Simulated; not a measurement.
# GeNH₂ (quartet): correlated methods under varied settings at distance Ge1–N2 = 1.737 Å

What do other methods and options give for GeNH₂ (quartet) at this geometry, and how long do they take?

Method: the settings change from run to run; program: unnamed code, Gaussian basis.

32 further runs of the same task are left out: 4 for a known fault of the program, 3 for a mislabelled method, 17 that didn't finish, 8 set aside as unsound or not needed.

**1. The geometry**

The geometry derives from a PBE0/def2-TZVP stationary point (not a proven minimum). One bond is set to the value named and the two fragments are kept rigid. No spin-orbit coupling is included. The filled d shell of Ge may be among the frozen orbitals whatever the setting's name suggests; the logs give the count.

4 atoms, charge 0, spin multiplicity 4.

Atoms are counted from 1 here; the program's logs count them from 0.

Bond lengths: Ge1–N2 1.737 Å, Ge1–H3 1.558 Å, N2–H4 1.027 Å. Angles: N2–Ge1–H3 110.8°, Ge1–N2–H4 110.3°.

**2. CCSD(T) on ROHF/cc-pVDZ**

The input, in.yaml:

```yaml
crystal:
  periodic: [false, false, false]
  atoms:
    - {symbol: Ge, position_ang: [0.001190, 0.040931, 0.289324]}
    - {symbol: N, position_ang: [-0.067798, -0.153515, -1.435379]}
    - {symbol: H, position_ang: [0.283127, -1.321772, 0.989370]}
    - {symbol: H, position_ang: [0.573228, 0.505264, -1.893761]}
basis:
  gaussian: {orbitals: cc-pVDZ}
magnetization: {spin_polarized: false, initial_magnetization: 3}
hamiltonian: {pseudopotentials: {relativity: scalar}}
correlation: {method: ccsd_t, electrons: outside_noble_gas, diis_vectors: 12}
```

Started as:

```bash
$ dft run in.yaml --threads 1 --pin off --events-out ev --progress --plain --max-ram 2393MiB
```

The program printed:

```text
Functional definition: HF
  name "HF"
  cite "Fock, Z. Phys. 61, 126 (1930) doi:10.1007/BF01340294"
  parent pbe
  exchange = exact_x
  correlation = 0
551 factors; integrals over basis functions are off by at most 1.1e-3 eV
mean field evaluation 1: about -58447.6915 eV, gradient 1.4e1 eV
mean field evaluation 2: about -58447.6943 eV, gradient 1.4e1 eV
mean field evaluation 4: about -58448.8384 eV, gradient 3.2e0 eV
mean field evaluation 8: about -58448.9188 eV, gradient 2.0e-1 eV
mean field evaluation 16: about -58448.6160 eV, gradient 6.6e0 eV
mean field evaluation 32: about -58447.3503 eV, gradient 3.3e0 eV
mean field evaluation 64: about -58440.4444 eV, gradient 2.5e1 eV
mean field -58448.92250304 eV, -2147.9582838840 hartree, gradient 1.1e-6 eV, S^2 3.750000; 4 other end points of the search recorded, 0 dependent functions left out
mean field evaluation 96: about -58449.0724 eV, gradient 8.1e-1 eV
determinant -58448.92250304 eV, -2147.9582838840 hartree, with singles and doubles -58455.17466235 eV, -2148.1880465008 hartree
determinant -58447.55763565 eV, -2147.9081259326 hartree, with singles and doubles -58453.84374793 eV, -2148.1391362980 hartree
15 core orbitals not correlated: weight in the atoms' cores, before any rotation towards them, 0.994 or more for the frozen orbitals, at most 0.005 for the correlated occupied ones
reference -58448.92250304 eV, -2147.9582838840 hartree; 7, 4 occupied and 29, 32 virtual orbitals, 551 factors
second order -5.34344277 eV of doubles, -0.10690092 eV of singles
cycle   1  -6.25246837 eV  change   -3.1e-4 eV  update   2.7e-3
cycle   2  -6.25366694 eV  change   -1.2e-3 eV  update   2.4e-3
cycle   3  -6.25360015 eV  change    6.7e-5 eV  update   1.6e-3
cycle   4  -6.25427785 eV  change   -6.8e-4 eV  update   1.1e-3
cycle   5  -6.25543629 eV  change   -1.2e-3 eV  update   4.9e-4
cycle   6  -6.25547228 eV  change   -3.6e-5 eV  update   2.7e-4
cycle   7  -6.25502032 eV  change    4.5e-4 eV  update   1.3e-4
cycle   8  -6.25498377 eV  change    3.7e-5 eV  update   4.3e-5
cycle   9  -6.25501418 eV  change   -3.0e-5 eV  update   2.4e-5
cycle  10  -6.25501836 eV  change   -4.2e-6 eV  update   1.1e-5
perturbative correction -0.15580866 eV, -0.0057258628 hartree
Total energy: -58455.33333006 eV, -2148.1938774316 hartree
Relativity: scalar
```

Run time: 3.4 s. Hardware: 1 thread of Arm Neoverse V1, shared host.

From the report: correlation -6.4108 eV; T1 0.029; largest double amplitude 0.02.

**3. CCSD(T)/6-31G***

The input, in.yaml:

```yaml
crystal:
  periodic: [false, false, false]
  atoms:
    - {symbol: Ge, position_ang: [0.001190, 0.040931, 0.289324]}
    - {symbol: N, position_ang: [-0.067798, -0.153515, -1.435379]}
    - {symbol: H, position_ang: [0.283127, -1.321772, 0.989370]}
    - {symbol: H, position_ang: [0.573228, 0.505264, -1.893761]}
basis:
  gaussian: {orbitals: "6-31G*"}
magnetization: {spin_polarized: true, initial_magnetization: 3}
hamiltonian: {xc: {name: r2SCAN}}
correlation: {method: ccsd_t, electrons: valence}
scf: {omitted_lower_state_checks: [cluster_reference]}
```

The command is unchanged.

The program printed:

```text
Functional definition: r2SCAN
  name "r2SCAN"
  cite "Furness, Kaplan, Ning, Perdew & Sun, J. Phys. Chem. Lett. 11, 8208 (2020) doi:10.1021/acs.jpclett.0c02405"
  cite "Furness, Kaplan, Ning, Perdew & Sun, J. Phys. Chem. Lett. 11, 9248 (2020) doi:10.1021/acs.jpclett.0c03077"
  parent r2scan
  parameter k0 = 0.174
  parameter k1 = 0.065
  parameter a1 = 4.9479
  exchange = r2scan_x(k0 = k0, k1 = k1, a1 = a1)
  correlation = r2scan_c
these checks for a lower state are left out or cut short: cluster_reference
510 factors; integrals over basis functions are off by at most 6.9e-4 eV
mean field evaluation 1: about -58024.1229 eV, gradient 2.6e1 eV
mean field evaluation 2: about -58024.1257 eV, gradient 2.6e1 eV
mean field evaluation 4: about -58026.7229 eV, gradient 6.2e0 eV
mean field evaluation 8: about -58027.0111 eV, gradient 1.9e-1 eV
mean field evaluation 16: about -58027.0113 eV, gradient 3.9e-4 eV
mean field -58027.01130903 eV, -2132.4533334859 hartree, gradient 3.5e-6 eV, S^2 3.757719; 2 other end points of the search recorded, 0 dependent functions left out
10 core orbitals not correlated: weight in the atoms' cores, before any rotation towards them, 1.000 or more for the frozen orbitals, at most 0.000 for the correlated occupied ones
reference -57974.76738109 eV, -2130.5334045461 hartree; 12, 9 occupied and 32, 35 virtual orbitals, 510 factors
second order -10.32976802 eV of doubles, -0.46740295 eV of singles
cycle   1  -10.19710061 eV  change    5.9e-1 eV  update   7.9e-2
cycle   2  -10.55534262 eV  change   -3.6e-1 eV  update   2.8e-2
cycle   3  -10.62663751 eV  change   -7.1e-2 eV  update   1.1e-2
cycle   4  -10.62491083 eV  change    1.7e-3 eV  update   4.2e-3
cycle   5  -10.62765321 eV  change   -2.7e-3 eV  update   2.4e-3
cycle   6  -10.62797987 eV  change   -3.3e-4 eV  update   1.7e-3
cycle   7  -10.62841435 eV  change   -4.3e-4 eV  update   1.2e-3
cycle   8  -10.62882863 eV  change   -4.1e-4 eV  update   8.9e-4
cycle   9  -10.62891563 eV  change   -8.7e-5 eV  update   4.7e-4
cycle  10  -10.62870346 eV  change    2.1e-4 eV  update   2.1e-4
cycle  11  -10.62887167 eV  change   -1.7e-4 eV  update   9.3e-5
cycle  12  -10.62881450 eV  change    5.7e-5 eV  update   4.0e-5
cycle  13  -10.62883268 eV  change   -1.8e-5 eV  update   1.6e-5
perturbative correction -0.25562999 eV, -0.0093942289 hartree
Total energy: -57985.65184376 eV, -2130.9334011716 hartree
Checks for a lower state left out: cluster_reference
```

It took 8 s on 1 thread of Arm Neoverse V1, shared host.

From the report: ⟨S²⟩ of the determinant 3.758 (pure quartet: 3.75); correlation -10.8845 eV; T1 0.016; largest double amplitude 0.02. The orbitals are Kohn-Sham ones, so correlation energy and T1 don't compare with those on Hartree-Fock orbitals.

**4. CASSCF(3,5)/STO-3G**

The input, in.yaml:

```yaml
crystal:
  periodic: [false, false, false]
  atoms:
    - {symbol: Ge, position_ang: [0.001190, 0.040931, 0.289324]}
    - {symbol: N, position_ang: [-0.067798, -0.153515, -1.435379]}
    - {symbol: H, position_ang: [0.283127, -1.321772, 0.989370]}
    - {symbol: H, position_ang: [0.573228, 0.505264, -1.893761]}
basis:
  gaussian: {orbitals: STO-3G}
magnetization: {spin_polarized: false, initial_magnetization: 3}
correlation: {active_space: {window: {electrons: 3, orbitals: 5}}}
scf: {lower_state_search: off}
```

The command is unchanged.

The program printed:

```text
Functional definition: HF
  name "HF"
  cite "Fock, Z. Phys. 61, 126 (1930) doi:10.1007/BF01340294"
  parent pbe
  exchange = exact_x
  correlation = 0
these checks for a lower state are left out or cut short: stability, starts, cluster_reference, orbital_swaps, neighbouring_geometries, increment
271 factors; integrals over basis functions are off by at most 2.7e-5 eV
mean field evaluation 1: about -57320.4225 eV, gradient 7.8e0 eV
mean field evaluation 2: about -57320.4557 eV, gradient 7.8e0 eV
mean field evaluation 4: about -57321.0945 eV, gradient 1.1e0 eV
mean field evaluation 8: about -57321.1109 eV, gradient 3.4e-3 eV
mean field -57321.11067934 eV, -2106.5119638215 hartree, gradient 7.4e-6 eV, S^2 3.750000; 0 other end points of the search recorded, 0 dependent functions left out
reference -57321.11067934 eV, -2106.5119638215 hartree; 22, 19 occupied and 3, 6 virtual orbitals, 271 factors
state -57321.11417212 eV, -2106.5120921787 hartree
Total energy: -57321.11417212 eV, -2106.5120921787 hartree
Checks for a lower state left out: stability, starts, cluster_reference, orbital_swaps, neighbouring_geometries, increment
```

Wall time 0.27 s (1 thread of Arm Neoverse V1, shared host).

From the report: 10 determinants; active occupations 1.00, 1.00, 1.00, 0.00, 0.00.

**5. CCSD on UHF/cc-pVDZ**

The input, in.yaml:

```yaml
crystal:
  periodic: [false, false, false]
  atoms:
    - {symbol: Ge, position_ang: [0.001190, 0.040931, 0.289324]}
    - {symbol: N, position_ang: [-0.067798, -0.153515, -1.435379]}
    - {symbol: H, position_ang: [0.283127, -1.321772, 0.989370]}
    - {symbol: H, position_ang: [0.573228, 0.505264, -1.893761]}
basis:
  gaussian: {orbitals: cc-pVDZ}
magnetization: {spin_polarized: true, initial_magnetization: 3}
correlation: {method: ccsd, electrons: outside_noble_gas}
output: {forces: true}
```

The command is unchanged.

The program printed:

```text
Functional definition: HF
  name "HF"
  cite "Fock, Z. Phys. 61, 126 (1930) doi:10.1007/BF01340294"
  parent pbe
  exchange = exact_x
  correlation = 0
551 factors; integrals over basis functions are off by at most 1.1e-3 eV
mean field evaluation 1: about -57981.3830 eV, gradient 1.2e1 eV
mean field evaluation 2: about -57981.3865 eV, gradient 1.2e1 eV
mean field evaluation 4: about -57982.5216 eV, gradient 2.2e0 eV
mean field evaluation 8: about -57982.6175 eV, gradient 3.0e-1 eV
mean field evaluation 16: about -57982.5175 eV, gradient 2.2e0 eV
mean field evaluation 32: about -57982.6268 eV, gradient 1.1e-1 eV
mean field evaluation 64: about -57981.5267 eV, gradient 1.2e0 eV
mean field evaluation 96: about -57978.4367 eV, gradient 1.5e-1 eV
mean field -57982.62691697 eV, -2130.8222371626 hartree, gradient 3.0e-6 eV, S^2 3.766000; 4 other end points of the search recorded, 0 dependent functions left out
determinant -57982.62691697 eV, -2130.8222371626 hartree, with singles and doubles -57988.69203628 eV, -2131.0451261860 hartree
determinant -57981.29439140 eV, -2130.7732677512 hartree, with singles and doubles -57987.38784977 eV, -2130.9971982160 hartree
15 core orbitals not correlated: weight in the atoms' cores, before any rotation towards them, 0.994 or more for the frozen orbitals, at most 0.005 for the correlated occupied ones
reference -57982.62691697 eV, -2130.8222371626 hartree; 7, 4 occupied and 29, 32 virtual orbitals, 551 factors
second order -5.25718631 eV of doubles, -0.00000000 eV of singles
cycle   1  -6.06532433 eV  change   -2.1e-4 eV  update   2.0e-3
cycle   2  -6.06604496 eV  change   -7.2e-4 eV  update   1.7e-3
cycle   3  -6.06590410 eV  change    1.4e-4 eV  update   1.2e-3
cycle   4  -6.06631884 eV  change   -4.1e-4 eV  update   8.2e-4
cycle   5  -6.06714775 eV  change   -8.3e-4 eV  update   4.1e-4
cycle   6  -6.06711130 eV  change    3.6e-5 eV  update   2.3e-4
cycle   7  -6.06672954 eV  change    3.8e-4 eV  update   1.0e-4
cycle   8  -6.06671064 eV  change    1.9e-5 eV  update   4.2e-5
cycle   9  -6.06675613 eV  change   -4.5e-5 eV  update   2.5e-5
cycle  10  -6.06676551 eV  change   -9.4e-6 eV  update   9.2e-6
cycle  11  -6.06676342 eV  change    2.1e-6 eV  update   4.5e-6
cycle  12  -6.06676151 eV  change    1.9e-6 eV  update   1.5e-6
cycle  13  -6.06676175 eV  change   -2.4e-7 eV  update   7.5e-7
cycle  14  -6.06676205 eV  change   -3.0e-7 eV  update   3.4e-7
the calculation of the forces begins
Total energy: -57988.69367902 eV, -2131.0451865556 hartree
Atom 0 at     0.001190     0.040931     0.289324 Å, force     0.027800     0.388345     5.487380 eV/Å
Atom 1 at    -0.067798    -0.153515    -1.435379 Å, force    -0.302022    -0.444233    -5.125007 eV/Å
Atom 2 at     0.283127    -1.321772     0.989370 Å, force     0.070775     0.020232     0.068845 eV/Å
Atom 3 at     0.573228     0.505264    -1.893761 Å, force     0.203447     0.035656    -0.431219 eV/Å
Dipole moment:     0.138515     0.248921    -0.094607 e Å
```

Wall time 5.5 s (1 thread of Arm Neoverse V1, shared host).

From the report: ⟨S²⟩ of the determinant 3.766 (pure quartet: 3.75); correlation -6.0668 eV; T1 0.021; largest double amplitude 0.03.

**6. CCSDT(Q) on UHF/STO-3G**

Edit in.yaml of step 5 so:

```diff
@@ -8,5 +8,6 @@
 basis:
-  gaussian: {orbitals: cc-pVDZ}
+  gaussian: {orbitals: STO-3G}
 magnetization: {spin_polarized: true, initial_magnetization: 3}
-correlation: {method: ccsd, electrons: outside_noble_gas}
+correlation: {method: ccsdt_q, electrons: outside_noble_gas, diis_vectors: 12}
+accuracy: high
 output: {forces: true}
```

The command is unchanged.

The program printed:

```text
Functional definition: HF
  name "HF"
  cite "Fock, Z. Phys. 61, 126 (1930) doi:10.1007/BF01340294"
  parent pbe
  exchange = exact_x
  correlation = 0
354 factors; integrals over basis functions are off by at most 4.1e-9 eV
mean field evaluation 1: about -57320.3322 eV, gradient 6.6e0 eV
mean field evaluation 2: about -57320.3887 eV, gradient 6.6e0 eV
mean field evaluation 4: about -57321.1137 eV, gradient 1.1e0 eV
mean field evaluation 8: about -57321.1777 eV, gradient 2.1e-2 eV
mean field evaluation 16: about -57320.3325 eV, gradient 6.6e0 eV
mean field evaluation 32: about -57318.2748 eV, gradient 1.3e1 eV
mean field evaluation 64: about -57319.6185 eV, gradient 3.8e-4 eV
mean field -57321.17725028 eV, -2106.5144102585 hartree, gradient 3.0e-8 eV, S^2 3.758305; 3 other end points of the search recorded, 0 dependent functions left out
determinant -57321.17725028 eV, -2106.5144102585 hartree, with singles and doubles -57323.01594962 eV, -2106.5819812127 hartree
determinant -57319.61853516 eV, -2106.4571285341 hartree, with singles and doubles -57321.41432404 eV, -2106.5231225585 hartree
15 core orbitals not correlated, not the lowest: weight in the atoms' cores, before any rotation towards them, 0.888 or more for the frozen orbitals, at most 0.134 for the correlated occupied ones
reference -57321.17725028 eV, -2106.5144102585 hartree; 7, 4 occupied and 3, 6 virtual orbitals, 354 factors
second order -1.25151106 eV of doubles, -0.00000000 eV of singles
cycle   1  -1.59695556 eV  change   -3.5e-1 eV  update   5.9e-2
cycle   2  -1.82137803 eV  change   -2.2e-1 eV  update   2.7e-2
cycle   3  -1.85991549 eV  change   -3.9e-2 eV  update   1.2e-2
cycle   4  -1.86846285 eV  change   -8.5e-3 eV  update   5.8e-3
cycle   5  -1.86878895 eV  change   -3.3e-4 eV  update   2.7e-3
cycle   6  -1.86904096 eV  change   -2.5e-4 eV  update   1.7e-3
cycle   7  -1.86914274 eV  change   -1.0e-4 eV  update   1.2e-3
cycle   8  -1.86929670 eV  change   -1.5e-4 eV  update   8.1e-4
cycle   9  -1.86958692 eV  change   -2.9e-4 eV  update   5.1e-4
cycle  10  -1.86940053 eV  change    1.9e-4 eV  update   2.3e-4
cycle  11  -1.86942650 eV  change   -2.6e-5 eV  update   1.2e-4
cycle  12  -1.86948423 eV  change   -5.8e-5 eV  update   5.3e-5
cycle  13  -1.86945368 eV  change    3.1e-5 eV  update   2.5e-5
cycle  14  -1.86945251 eV  change    1.2e-6 eV  update   1.0e-5
cycle  15  -1.86945398 eV  change   -1.5e-6 eV  update   5.2e-6
cycle  16  -1.86945443 eV  change   -4.6e-7 eV  update   1.9e-6
cycle  17  -1.86945349 eV  change    9.4e-7 eV  update   8.2e-7
cycle  18  -1.86945276 eV  change    7.3e-7 eV  update   3.6e-7
cycle  19  -1.86945298 eV  change   -2.2e-7 eV  update   1.7e-7
cycle  20  -1.86945304 eV  change   -5.3e-8 eV  update   7.5e-8
cycle  21  -1.86945305 eV  change   -1.3e-8 eV  update   3.5e-8
cycle  22  -1.86945304 eV  change    7.4e-9 eV  update   2.0e-8
cycle  23  -1.86945296 eV  change    7.8e-8 eV  update   5.0e-8
cycle  24  -1.86945292 eV  change    4.0e-8 eV  update   2.2e-8
cycle  25  -1.86945292 eV  change    6.6e-9 eV  update   9.0e-9
cycle  26  -1.86945292 eV  change   -2.1e-9 eV  update   4.9e-9
cycle  27  -1.86945292 eV  change   -3.0e-9 eV  update   2.9e-9
cycle  28  -1.86945292 eV  change  -2.1e-10 eV  update   1.8e-9
cycle  29  -1.86945292 eV  change   6.0e-10 eV  update   1.1e-9
perturbative correction -0.00046862 eV, -0.0000172215 hartree
the calculation of the forces begins
Total energy: -57323.04717183 eV, -2106.5831286078 hartree
Atom 0 at     0.001190     0.040931     0.289324 Å, force     0.217066    -0.932346     4.488898 eV/Å
Atom 1 at    -0.067798    -0.153515    -1.435379 Å, force    -1.745720    -1.876104    -2.398476 eV/Å
Atom 2 at     0.283127    -1.321772     0.989370 Å, force    -0.173856     1.272230    -0.698903 eV/Å
Atom 3 at     0.573228     0.505264    -1.893761 Å, force     1.702509     1.536220    -1.391518 eV/Å
Dipole moment:     0.105839     0.285872     0.071586 e Å
```

Wall time 8 s (1 thread of Arm Neoverse V1, shared host).

From the report: ⟨S²⟩ of the determinant 3.758 (pure quartet: 3.75); correlation -1.8699 eV; T1 0.016; largest double amplitude 0.05.

**7. CCSD(T) on ROHF/cc-pVDZ**

The input, in.yaml:

```yaml
crystal:
  periodic: [false, false, false]
  atoms:
    - {symbol: Ge, position_ang: [0.001190, 0.040931, 0.289324]}
    - {symbol: N, position_ang: [-0.067798, -0.153515, -1.435379]}
    - {symbol: H, position_ang: [0.283127, -1.321772, 0.989370]}
    - {symbol: H, position_ang: [0.573228, 0.505264, -1.893761]}
basis:
  gaussian: {orbitals: cc-pVDZ, point_charges: [{charge: -1.00, position_ang: [3.403, -0.802, -0.107]}]}
magnetization: {spin_polarized: false, initial_magnetization: 3}
correlation: {method: ccsd_t, electrons: valence}
scf: {omitted_lower_state_checks: [cluster_reference]}
output: {forces: true}
```

Launched as before.

The program printed:

```text
Functional definition: HF
  name "HF"
  cite "Fock, Z. Phys. 61, 126 (1930) doi:10.1007/BF01340294"
  parent pbe
  exchange = exact_x
  correlation = 0
these checks for a lower state are left out or cut short: cluster_reference
551 factors; integrals over basis functions are off by at most 1.1e-3 eV
mean field evaluation 1: about -57981.2683 eV, gradient 1.5e1 eV
mean field evaluation 2: about -57981.2715 eV, gradient 1.5e1 eV
mean field evaluation 4: about -57982.5586 eV, gradient 3.2e0 eV
mean field evaluation 8: about -57982.6476 eV, gradient 2.3e-1 eV
mean field evaluation 16: about -57982.5102 eV, gradient 3.2e0 eV
mean field -57982.65260292 eV, -2130.8231811036 hartree, gradient 1.4e-6 eV, S^2 3.750000; 3 other end points of the search recorded, 0 dependent functions left out
10 core orbitals not correlated: weight in the atoms' cores, before any rotation towards them, 1.000 or more for the frozen orbitals, at most 0.000 for the correlated occupied ones
reference -57982.65260292 eV, -2130.8231811036 hartree; 12, 9 occupied and 29, 32 virtual orbitals, 551 factors
second order -5.80961841 eV of doubles, -0.11303016 eV of singles
cycle   1  -6.42998598 eV  change   -5.1e-1 eV  update   6.8e-2
cycle   2  -6.66802471 eV  change   -2.4e-1 eV  update   2.7e-2
cycle   3  -6.71844868 eV  change   -5.0e-2 eV  update   1.6e-2
cycle   4  -6.71792094 eV  change    5.3e-4 eV  update   8.0e-3
cycle   5  -6.71959391 eV  change   -1.7e-3 eV  update   4.3e-3
cycle   6  -6.72065392 eV  change   -1.1e-3 eV  update   2.8e-3
cycle   7  -6.72137975 eV  change   -7.3e-4 eV  update   2.1e-3
cycle   8  -6.72229155 eV  change   -9.1e-4 eV  update   1.4e-3
cycle   9  -6.72233488 eV  change   -4.3e-5 eV  update   7.9e-4
cycle  10  -6.72252650 eV  change   -1.9e-4 eV  update   3.8e-4
cycle  11  -6.72260256 eV  change   -7.6e-5 eV  update   1.9e-4
cycle  12  -6.72259288 eV  change    9.7e-6 eV  update   8.4e-5
cycle  13  -6.72255709 eV  change    3.6e-5 eV  update   4.1e-5
cycle  14  -6.72253552 eV  change    2.2e-5 eV  update   1.8e-5
cycle  15  -6.72253642 eV  change   -9.0e-7 eV  update   9.2e-6
cycle  16  -6.72253638 eV  change    3.9e-8 eV  update   4.7e-6
cycle  17  -6.72253587 eV  change    5.2e-7 eV  update   2.3e-6
cycle  18  -6.72253535 eV  change    5.2e-7 eV  update   1.1e-6
cycle  19  -6.72253505 eV  change    2.9e-7 eV  update   5.3e-7
perturbative correction -0.17920744 eV, -0.0065857521 hartree
the calculation of the forces begins
Total energy: -57989.55434541 eV, -2131.0768154623 hartree
Atom 0 at     0.001190     0.040931     0.289324 Å, force     0.067994     0.099326     5.513357 eV/Å
Atom 1 at    -0.067798    -0.153515    -1.435379 Å, force    -0.393806    -0.404539    -5.169027 eV/Å
Atom 2 at     0.283127    -1.321772     0.989370 Å, force     0.081564     0.223326     0.095374 eV/Å
Atom 3 at     0.573228     0.505264    -1.893761 Å, force     0.439279     0.012595    -0.341691 eV/Å
Dipole moment:     0.403398     0.202918    -0.089900 e Å
Checks for a lower state left out: cluster_reference
```

Wall time 13 s (1 thread of Arm Neoverse V1, shared host).

From the report: correlation -6.9017 eV; T1 0.021; largest double amplitude 0.02.

**8. The runs in one table**

Where basis and cores are those of an earlier UCCSDT(Q)/cc-pVDZ run (-57988.8810 eV), and the state is the same kind, the miss against it is given.

| level | correlated | functions | energy (eV) | from UCCSDT(Q) (meV) | time |
| --- | --- | --- | --- | --- | --- |
| CCSD(T) on ROHF/cc-pVDZ (relativity set) | outside noble gas | 51 | -58455.3333 |  | 3.4 s |
| CCSD(T)/6-31G* (on r2SCAN orbitals) | valence | 54 | -57985.6518 |  | 8 s |
| CASSCF(3,5)/STO-3G |  | 25 | -57321.1142 |  | 0.27 s |
| CCSD on UHF/cc-pVDZ | outside noble gas | 51 | -57988.6937 | 187.3 | 5.5 s |
| CCSDT(Q) on UHF/STO-3G | outside noble gas | 25 | -57323.0472 |  | 8 s |
| CCSD(T) on ROHF/cc-pVDZ (beside a point charge) | valence | 51 | -57989.5543 |  | 13 s |

**9. Outcome**

| quantity | value |
| --- | --- |
| runs | 6 |
| quickest | CASSCF(3,5)/STO-3G, 0.27 s |
| slowest | CCSD(T) on ROHF/cc-pVDZ (beside a point charge), 13 s |

In words: Total energies in different bases, with other cores or another treatment of relativity can't be set against each other. CCSD(T) on ROHF/cc-pVDZ (beside a point charge) took 46 times as long as CASSCF(3,5)/STO-3G; the jobs differ in more than the method.
